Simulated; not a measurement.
Molecular dynamics of GdTiClO$_{3}$

Input:

```yaml
accuracy: low
crystal:
  lattice:
    - [5.11514, -2.052803, 0.0]
    - [5.11514, 2.052803, 0.0]
    - [-3.022153, 0.0, 10.031749]
  atoms:
    - { symbol: Gd, position: [0.7201711, 0.720171, 0.2036871] }
    - { symbol: Gd, position: [0.279829, 0.2798289, 0.7963129] }
    - { symbol: Ti, position: [0.1201664, 0.1201664, 0.4332576] }
    - { symbol: Ti, position: [0.8798336, 0.8798336, 0.5667424] }
    - { symbol: Cl, position: [0.3877724, 0.3877724, 0.0971166] }
    - { symbol: Cl, position: [0.6122276, 0.6122276, 0.9028833] }
    - { symbol: O, position: [0.1491119, 0.1491119, 0.256011] }
    - { symbol: O, position: [0.8508881, 0.8508881, 0.7439889] }
    - { symbol: O, position: [0.3322646, 0.3322646, 0.5622453] }
    - { symbol: O, position: [0.6677354, 0.6677354, 0.4377547] }
    - { symbol: O, position: [0.0779184, 0.0779184, 0.6221617] }
    - { symbol: O, position: [0.9220816, 0.9220816, 0.3778383] }
basis:
  ecutwfc: 420.0
kpoints:
  mp_grid: { grid: [3, 3, 1] }
hamiltonian:
  xc: pbe
  dispersion: d3bj
scf:
  occupations: { method: fermi_dirac, width: 0.36 }
  lower_state_search: "off"
md:
  timestep: 1.12
  n_steps: 60
  ensemble: nvt_langevin
  temperature: 4200.0
  initial_velocities: maxwell_boltzmann
  seed: 140288
  friction: 0.02
```

Launched with:

```bash
$ dft run input.yaml --threads 1 --pin off --max-ram 3072MiB --backend cpu --events-out ev --progress --plain --runs-dir out
```

It starts from an unrelaxed structure (largest force component 0.99 eV/Å).

Output, in part (step lines):

```
md step     0: t =     0.00 fs  T =  3850.0 K  F+E_penalty+E_count = -29240.36119001 eV  E_kin = 5.971812 eV  (13 SCF iters)
[... lines left out ...]
```

The steps, from the saved trajectory:

| time (fs) | T (K) | potential energy less start (eV) |
| --- | --- | --- |
| 0.0 | 3850 | 0.000 |
| 2.2 | 3681 | -0.032 |
| 4.5 | 3167 | 0.069 |
| 6.7 | 2927 | 0.296 |
| 9.0 | 2303 | 0.558 |
| 11.2 | 2047 | 0.793 |
| 13.4 | 2270 | 0.980 |
| 15.7 | 2514 | 1.100 |
| 17.9 | 2751 | 1.216 |
| 20.2 | 2605 | 1.336 |
| 22.4 | 3328 | 1.387 |
| 24.6 | 3429 | 1.502 |
| 26.9 | 3395 | 1.789 |
| 29.1 | 3121 | 2.100 |
| 31.4 | 3349 | 2.420 |
| 33.6 | 3491 | 2.673 |
| 35.8 | 3795 | 2.910 |
| 38.1 | 3245 | 3.136 |
| 40.3 | 3222 | 3.259 |
| 42.6 | 2794 | 3.314 |
| 44.8 | 2453 | 3.391 |
| 47.0 | 2485 | 3.585 |
| 49.3 | 2409 | 3.865 |
| 51.5 | 2394 | 4.184 |
| 53.8 | 2270 | 4.496 |
| 56.0 | 2392 | 4.721 |
| 58.2 | 2630 | 4.818 |
| 60.5 | 2412 | 4.794 |
| 62.7 | 2439 | 4.558 |
| 65.0 | 2209 | 4.190 |
| 67.2 | 1848 | 3.848 |

The run went to its last step. The mean temperature of the second half is 37 % below the set value. A run of 0.067 ps of so small a system gives no equilibrium averages. Spin polarisation was left off. Limits of this set-up: coarse k mesh, magnetic elements without spin, low accuracy level.

Mean squared displacements from the first frame to the last, about the centre of mass: Gd 0.02 Å², Ti 0.10 Å², Cl 0.48 Å², O 0.23 Å².

Last frame:

```xyz
12
Lattice="5.1151 -2.0528 0.0000 5.1151 2.0528 0.0000 -3.0222 0.0000 10.0317" Properties=species:S:1:pos:R:3
Gd 6.724 -0.182 2.240
Gd 0.328 -0.220 7.976
Ti 0.054 0.048 4.444
Ti 7.372 0.000 6.064
Cl 3.051 -0.140 0.466
Cl 3.180 -0.432 9.510
O 0.787 0.059 2.244
O 6.372 -0.398 7.442
O 1.535 -0.145 5.933
O 5.871 0.189 4.137
O -1.000 0.180 6.522
O 8.696 0.364 3.886
```

Time of the run: 8.3 min on 1 CPU thread of a shared host.
